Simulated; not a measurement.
# LiNbO3: properties at the relaxed cell, part 3 of 4

The task, for LiNbO3: compute bands, density of states and charges, locate the band edges and the effective masses, compute the optical spectrum and see how the gap depends on the functional.

DFT PBE, scalar-relativistic, plane waves, PAW. Steps at another level of theory say so in their titles or inputs.

### 6 Level of theory: r2SCAN

The input, input.yaml:

```yaml
crystal:
  lattice:
    - [2.5947509582, 1.4980801642, 4.6714922516]
    - [-2.5947509582, 1.4980801642, 4.6714922516]
    - [0.0, -2.9961603283, 4.6714922516]
  atoms:
    - { symbol: Li, position: [0.2816005589, 0.2816005589, 0.2816005589] }
    - { symbol: Li, position: [0.7816005589, 0.7816005589, 0.7816005589] }
    - { symbol: Nb, position: [0.000454885, 0.000454885, 0.000454885] }
    - { symbol: Nb, position: [0.500454885, 0.500454885, 0.500454885] }
    - { symbol: O, position: [0.1104436164, 0.3581702929, 0.7211456467] }
    - { symbol: O, position: [0.7211456467, 0.1104436164, 0.3581702929] }
    - { symbol: O, position: [0.3581702929, 0.7211456467, 0.1104436164] }
    - { symbol: O, position: [0.2211456467, 0.8581702929, 0.6104436164] }
    - { symbol: O, position: [0.8581702929, 0.6104436164, 0.2211456467] }
    - { symbol: O, position: [0.6104436164, 0.2211456467, 0.8581702929] }
basis:
  ecutwfc: 500
kpoints:
  mp_grid: { grid: [6, 6, 6] }
  band_path:
    path:
      - [[0.0, 0.0, 0.0], [-0.5, -0.5, -0.5], [-0.5, -0.23522616, -0.76477384]]
      - [[-0.23522616, 0.23522616, -0.5], [0.0, 0.0, -0.5], [0.0, 0.0, 0.0], [0.0, 0.36761308, -0.36761308]]
      - [[-0.36761308, 0.0, -0.63238692], [-0.5, 0.0, -0.5], [0.0, 0.0, 0.0]]
    npoints: 14
hamiltonian:
  xc: r2scan
scf:
  occupations: { method: gaussian, width: 0.02 }
  n_extra_bands: 25
output:
  forces: true
  stress: true
  eigenvalues: true
  populations: true
  dos: { projected: true, de: 0.02, nscf_kmesh: { grid: [9, 9, 9] } }
  bader: true
```

Started as:

```sh
$ dft run input.yaml --threads 4 --pin off --max-ram 10240MiB --backend cpu --events-out ev --progress --plain --runs-dir out
```

Log:

```text
Warning: RAYON_NUM_THREADS=4 ignored (pool sized by the plan → 4); use --threads N
scf.n_extra_bands = 25 over 34 filled bands (N_el = 68.0): the run solves 59 bands
Engine: dft, aarch64-unknown-linux-gnu
Pseudopotentials: kind: paw
Pseudopotential: Li, paw, valence charge 3, recommended cutoff 500 eV (meta_gga), Li.paw
Pseudopotential: Nb, paw, valence charge 13, recommended cutoff 500 eV (meta_gga), Nb.paw
Pseudopotential: O, paw, valence charge 6, recommended cutoff 500 eV (meta_gga), O.paw
Functional definition: r2SCAN
  parameter k0 = 0.174
  parameter k1 = 0.065
  parameter a1 = 4.9479
  exchange = r2scan_x(k0 = k0, k1 = k1, a1 = a1)
  correlation = r2scan_c
Crystal: 10 atoms, lattice volume = 108.953 Å³
Basis set: ecut = 500 eV, 2783 PW (Γ), exchange–correlation on 180×180×180 points (64 copies of the dense FFT grid, shifted against one another)
Bands: 59, of which v1, the nominal top of the filled ones, is band 34 counted from 1 (33 counted from 0)
Symmetry: 6 space group operations
Space group: R3c (ITA 161), of the structure as read, at distance tolerance 4.8e-5 Å
k-points: 32 of 216 (time reversal used)
Non-local potential: Li, projectors of the file, l = 0: 3, l = 1: 2, l = 2: 1
Non-local potential: Nb, projectors of the file, l = 0: 3, l = 1: 2, l = 2: 2, l = 3: 1
Non-local potential: O, projectors of the file, l = 0: 2, l = 1: 2, l = 2: 1
PAW form: soft (Blöchl's): semilocal exchange-correlation on the pseudo side does not see the compensation charge
PAW frozen core: Nb, regenerated for the run's functional (the file was generated under x = pbe(κ = 0.804, μ = 0.2195149727645171), c = pbe(β = 0.06672455060314922))
PAW frozen core: O, regenerated for the run's functional (the file was generated under x = pbe(κ = 0.804, μ = 0.2195149727645171), c = pbe(β = 0.06672455060314922))
PAW one-centre angular grid: Li, 302 points (default); XC on 327 of its mesh's 2665 points in the sphere
PAW one-centre angular grid: Nb, 590 points (default); XC on 160 Gauss nodes
PAW one-centre angular grid: O, 302 points (default); XC on 160 Gauss nodes
Initial density: superposition of atomic densities (neutral atoms: chi_scale 0, normalization atom), corrected by the library's trained network
Initial wavefunctions: pseudopotential atomic-orbital guess
Functional: x = r2scan, c = r2scan; τ floored in thin density (d = 2e-4 eV/Å³)
SCF iter   1: F=—  HF=-12961.325039 eV  |F-HF|=—  |Δ(HF+E_count)|=         —  Δρ=1.67e-2  dr2=4.33e-1  dr2_τ=5.66e-1  ethr=1.77e-3  ⟨swp⟩=6.0  Hψ=8148  notcnv=0  defer=130
preconditioner: auto → Resta (q_TF=auto, 2.522 Å⁻¹)  ε∞=3.0  [insulator: Δε(μ)=4.345 eV  Ē_g=17.622 eV  σ=0.020 eV  W_gap=1.00  n_scr=26 (ndim 8)  ℏωp=24.6 eV  f_vac=0.020  D(μ)=0.00/eV (n_scr^D=0)  ε∞_Penn≈3.0]
SCF iter   2: F=—  HF=-12961.363563 eV  |F-HF|=—  |Δ(HF+E_count)|=   3.85e-2  Δρ=9.07e-3  dr2=3.88e-2  dr2_τ=3.30e-2  ethr=6.37e-4  ⟨swp⟩=2.6  Hψ=3070  notcnv=0  defer=605
SCF iter   3: F=—  HF=-12961.357858 eV  |F-HF|=—  |Δ(HF+E_count)|=   5.70e-3  Δρ=3.18e-3  dr2=5.17e-3  dr2_τ=6.01e-4  ethr=5.70e-5  ⟨swp⟩=2.0  Hψ=2243  notcnv=0  defer=605
SCF iter   4: F=—  HF=-12961.357502 eV  |F-HF|=—  |Δ(HF+E_count)|=   3.55e-4  Δρ=7.40e-4  dr2=2.03e-4  dr2_τ=4.61e-5  ethr=7.60e-6  ⟨swp⟩=2.0  Hψ=2054  notcnv=0  defer=605
SCF iter   5: F=—  HF=-12961.357589 eV  |F-HF|=—  |Δ(HF+E_count)|=   8.67e-5  Δρ=1.01e-4  dr2=1.04e-5  dr2_τ=2.09e-6  ethr=2.98e-7  ⟨swp⟩=2.2  Hψ=2378  notcnv=0  defer=605
SCF iter   6: F=—  HF=-12961.357780 eV  |F-HF|=—  |Δ(HF+E_count)|=   1.91e-4  Δρ=1.46e-5  dr2=1.79e-7  dr2_τ=3.16e-8  ethr=1.53e-8  ⟨swp⟩=3.0  Hψ=2355  notcnv=0  defer=605
SCF iter   7: F=-12961.357780 eV  HF=-12961.357780 eV  |F-HF|=5.51e-9  |Δ(HF+E_count)|=   1.23e-7  Δρ=3.73e-6  dr2=1.54e-8  dr2_τ=2.86e-9  ethr=1.47e-10  ⟨swp⟩=10.7  Hψ=9731  notcnv=0
SCF 1 converged in 7 iterations: F = -12961.357780 eV  dr2 = 1.54e-8
NSCF: frozen V_eff on 101 k-points
NSCF: frozen V_eff on 85 k-points
SCF converged after 7 iterations
Free energy (F): -12961.357780 eV
Harris-Foulkes:  -12961.357780 eV  (|F-HF|=5.51e-9)
Internal energy: -12961.357780 eV  (E = F + TS)
E sigma→0 (E₀):  -12961.357780 eV
Fermi energy:    8.532994 eV
--- Per-component energies (eV) ---
  E_band       = -606.513757
  E_kinetic    = 1886.187123
  E_local      = -4340.354771  (includes V_loc(G=0)·N_el)
  E_nonlocal   = 444.538289
  E_hartree    = 1467.447314
  E_xc         = -802.762874
  E_vxc        = -1140.317976  (∫ρ·V_xc dr)
  E_paw        = -7179.709185  (= ΣΔE_a)
  E_vpaw       = -464.195377  (= ΣTr[D̂ρ^β])
  E_aug_tail   = 0.005696  (compensation charges beyond the density's cutoff)
  E_vtau       = 72.727079  (kinetic-family band-sum trace: ∫τ·v_τ [+ j·A + Jᵃ·Aᵃ] dr)
  E_ewald      = -4436.132864
  E_core_change = -0.576507  (= ΣΔE_core)
  E_smearing   = -0.000000  (= −TS)
  E_closure    = 0.000000  (closes the sum)
  Σ components = -12961.357780   (vs F -12961.357780, Δ=0.00e0)
--- Forces (eV/Å), atoms counted from 1 ---
  atom   1  Li     0.00000000     0.00000000     0.01198711
  atom   2  Li     0.00000000     0.00000000     0.01198711
  atom   3  Nb    -0.00000000     0.00000000     0.09149776
  atom   4  Nb     0.00000000     0.00000000     0.09149776
  atom   5  O      0.09601536    -0.07767532    -0.03450248
  atom   6  O      0.01926112     0.12198940    -0.03450248
  atom   7  O     -0.11527648    -0.04431408    -0.03450248
  atom   8  O      0.11527648    -0.04431408    -0.03450248
  atom   9  O     -0.09601536    -0.07767532    -0.03450248
  atom  10  O     -0.01926112     0.12198940    -0.03450248
  max |Σ_I F_I| component: 4.51e-5 eV/Å
--- Stress (GPa, compression-positive) ---
       -4.260293       0.000000       0.000000
       -0.000000      -4.260293       0.000000
        0.000000       0.000000      -4.080126
  P = ⅓ Tr σ = -4.2002 GPa (-42.002 kbar)
--- Band table (eV; the first three rows and the last of 32) ---
  k-point 0: bands = ["-49.3731", "-49.3587", "-37.2492", "-37.2469", "-24.9296", "-24.9296", "-24.8450", "-24.7703", "-24.7703", "-24.6591", "-11.2996", "-10.6697", "-10.6697", "-9.8249", "-9.6203", "-9.6203", "2.1327", "2.1327", "2.3945", "2.4676", "2.4676", "3.3396", "4.4634", "4.5313", "4.5313", "5.3335", "5.6171", "5.6171", "5.8245", "5.8245", "5.8456", "6.0427", "6.5395", "6.5395", "10.5373", "10.5373", "10.9947", "12.0467", "12.0467", "12.1729", "14.3898", "14.4730", "14.4730", "16.8647", "16.8647", "17.6695", "20.0652", "20.4732", "20.4732", "20.6328", "21.1598", "21.1598", "22.1889", "22.2006", "22.2006", "24.0363", "24.0363", "24.7493", "25.3750"]
  k-point 1: bands = ["-49.3721", "-49.3597", "-37.2491", "-37.2470", "-24.9208", "-24.9195", "-24.8322", "-24.7826", "-24.7815", "-24.6714", "-11.1957", "-10.6122", "-10.6106", "-9.8933", "-9.7209", "-9.7012", "2.0789", "2.1735", "2.5561", "2.6765", "2.7259", "3.4061", "4.1231", "4.2654", "4.3263", "5.2922", "5.3892", "5.6848", "5.7194", "6.0126", "6.0242", "6.1032", "6.4152", "6.4596", "10.5700", "10.5899", "10.9860", "11.9270", "12.1813", "12.1968", "14.4556", "14.5568", "14.7548", "16.7586", "16.8028", "17.9295", "19.5124", "19.9200", "20.6294", "20.8022", "20.8216", "21.1027", "22.2044", "22.5697", "22.8807", "23.9469", "24.2767", "25.1511", "25.4060"]
  k-point 2: bands = ["-49.3695", "-49.3623", "-37.2487", "-37.2475", "-24.8950", "-24.8914", "-24.8150", "-24.8119", "-24.7977", "-24.7051", "-10.9106", "-10.4577", "-10.4480", "-10.1066", "-9.9600", "-9.9098", "2.2122", "2.3873", "2.8080", "3.1481", "3.2340", "3.4434", "3.4744", "3.8685", "4.1164", "4.7333", "5.1011", "5.4361", "5.9633", "6.0403", "6.0675", "6.1949", "6.3225", "6.4542", "10.5837", "10.8194", "11.3071", "11.5739", "12.0984", "12.1257", "14.6703", "15.0279", "15.4422", "16.5310", "16.6034", "18.1426", "18.8925", "19.2625", "19.9902", "20.5715", "21.2518", "21.2699", "22.4907", "23.2626", "23.7610", "23.9756", "24.5400", "24.6763", "25.5910"]
  k-point 31: bands = ["-49.3659", "-49.3659", "-37.2481", "-37.2481", "-24.8514", "-24.8514", "-24.8514", "-24.8514", "-24.7550", "-24.7550", "-10.5970", "-10.5970", "-10.1688", "-10.1688", "-10.1688", "-10.1688", "3.0901", "3.0901", "3.0901", "3.0901", "3.3502", "3.3502", "3.9051", "3.9051", "3.9051", "3.9051", "4.2976", "4.2976", "5.9311", "5.9311", "6.2295", "6.2295", "6.2295", "6.2295", "11.5295", "11.5295", "11.7241", "11.7241", "11.7241", "11.7241", "15.4834", "15.4834", "15.4834", "15.4834", "16.3160", "16.3160", "20.6284", "20.6284", "20.6284", "20.6284", "20.8319", "20.8319", "23.4707", "23.4707", "23.8412", "23.8412", "23.8412", "23.8412", "25.4577"]
--- Löwdin populations: 10 sites ---
  site symbol       q [e]
     0     Li      2.2561
     1     Li      2.2561
     2     Nb     11.3678
     3     Nb     11.3678
     4      O      6.7290
     5      O      6.7290
     6      O      6.7290
     7      O      6.7290
     8      O      6.7290
     9      O      6.7290
  spilling = 0.005566 (of n_electrons = 68.000000)
--- Bader charges: 10 sites ---
  site symbol  charge [e]  shift [e]
     0     Li      0.9104     0.0006
     1     Li      0.9104     0.0006
     2     Nb      2.8646     0.0052
     3     Nb      2.8646     0.0052
     4      O     -1.2583     0.0019
     5      O     -1.2583     0.0019
     6      O     -1.2583     0.0019
     7      O     -1.2583     0.0019
     8      O     -1.2583     0.0019
     9      O     -1.2583     0.0019
  estimated error of the sums over rays = 2.5e-4 e
```

It took 56 s on 4 threads of Arm Neoverse V2, shared host; peak memory 1.1 GiB.

Per atom:

| atom | Löwdin electrons | Bader charge (e) | Bader volume (Å³) |
| --- | --- | --- | --- |
| Li1 | 2.26 | +0.91 | 3.2 |
| Li2 | 2.26 | +0.91 | 3.2 |
| Nb3 | 11.37 | +2.86 | 9.3 |
| Nb4 | 11.37 | +2.86 | 9.3 |
| O5 | 6.73 | -1.26 | 14.0 |
| O6 | 6.73 | -1.26 | 14.0 |
| O7 | 6.73 | -1.26 | 14.0 |
| O8 | 6.73 | -1.26 | 14.0 |
| O9 | 6.73 | -1.26 | 14.0 |
| O10 | 6.73 | -1.26 | 14.0 |

The Löwdin counts miss 0.38 of the 68 electrons, which the atomic orbitals do not span, so they are no charges.

From bands.tsv, the levels nearest the gap at the path's corners, in eV from the valence-band top:

```
point  band 31  band 32  band 33  band 34  band 35  band 36  band 37  band 38
    Γ    -0.70    -0.50    -0.01    -0.01     3.99     3.99     4.45     5.50
    T    -0.32    -0.32    -0.32    -0.32     4.98     4.98     5.18     5.18
   H2    -0.59    -0.59    -0.26    -0.26     4.27     4.27     5.09     5.09
   H0    -0.59    -0.59    -0.26    -0.26     4.27     4.27     5.09     5.09
    L    -0.30    -0.30    -0.22    -0.22     4.25     4.25     5.06     5.06
    Γ    -0.70    -0.50    -0.01    -0.01     3.99     3.99     4.45     5.50
   S0    -0.71    -0.50    -0.39    -0.11     3.95     4.44     5.02     5.10
   S2    -0.71    -0.50    -0.39    -0.11     3.95     4.44     5.02     5.10
    F    -0.70    -0.68    -0.51    -0.19     4.07     4.51     4.94     5.00
    Γ    -0.70    -0.50    -0.01    -0.01     3.99     3.99     4.45     5.50
```

Highest filled and lowest empty level along the path:

```
distance (1/Å)  highest filled (eV)  lowest empty (eV)
          0.00                -0.01               3.99
          0.19                 0.00               4.13
          0.38                -0.06               4.49
          0.58                -0.21               4.86
          0.76                -0.27               4.93
          0.95                -0.25               4.71
          1.13                -0.26               4.47
          1.31                -0.26               4.27
          1.44                -0.22               4.18
          1.60                -0.18               4.16
          1.76                -0.19               4.22
          1.94                -0.18               4.19
          2.15                -0.09               4.03
          2.36                -0.09               4.02
          2.56                -0.01               3.99
          2.81                -0.08               3.98
          3.06                -0.06               4.05
          3.32                -0.15               4.12
          3.51                -0.11               3.95
          3.60                -0.12               3.96
          3.69                -0.15               4.01
          3.78                -0.18               4.06
          3.95                -0.19               4.08
          4.18                -0.11               4.07
          4.42                -0.06               3.97
          4.66                -0.01               3.99
```

States per cell in windows of 1 eV, from dos.tsv and pdos.tsv (zero at the valence-band top):

```csv
from,to,total,Nb 4d,O 2p
-4,-3,6.67,1.62,4.69
-3,-2,6.73,1.18,5.21
-2,-1,6.63,0.58,5.73
-1,0,11.61,0.36,10.94
0,1,0.05,0.00,0.05
1,2,0.00,0.00,0.00
2,3,0.00,0.00,0.00
3,4,0.19,0.16,0.03
4,5,5.42,4.10,1.06
5,6,6.39,4.22,1.69
6,7,0.00,0.00,0.00
7,8,0.94,0.55,0.16
8,9,3.88,1.99,0.73
```

Below -4 eV lie 36 or so more states.

[end of part 3 of 4]
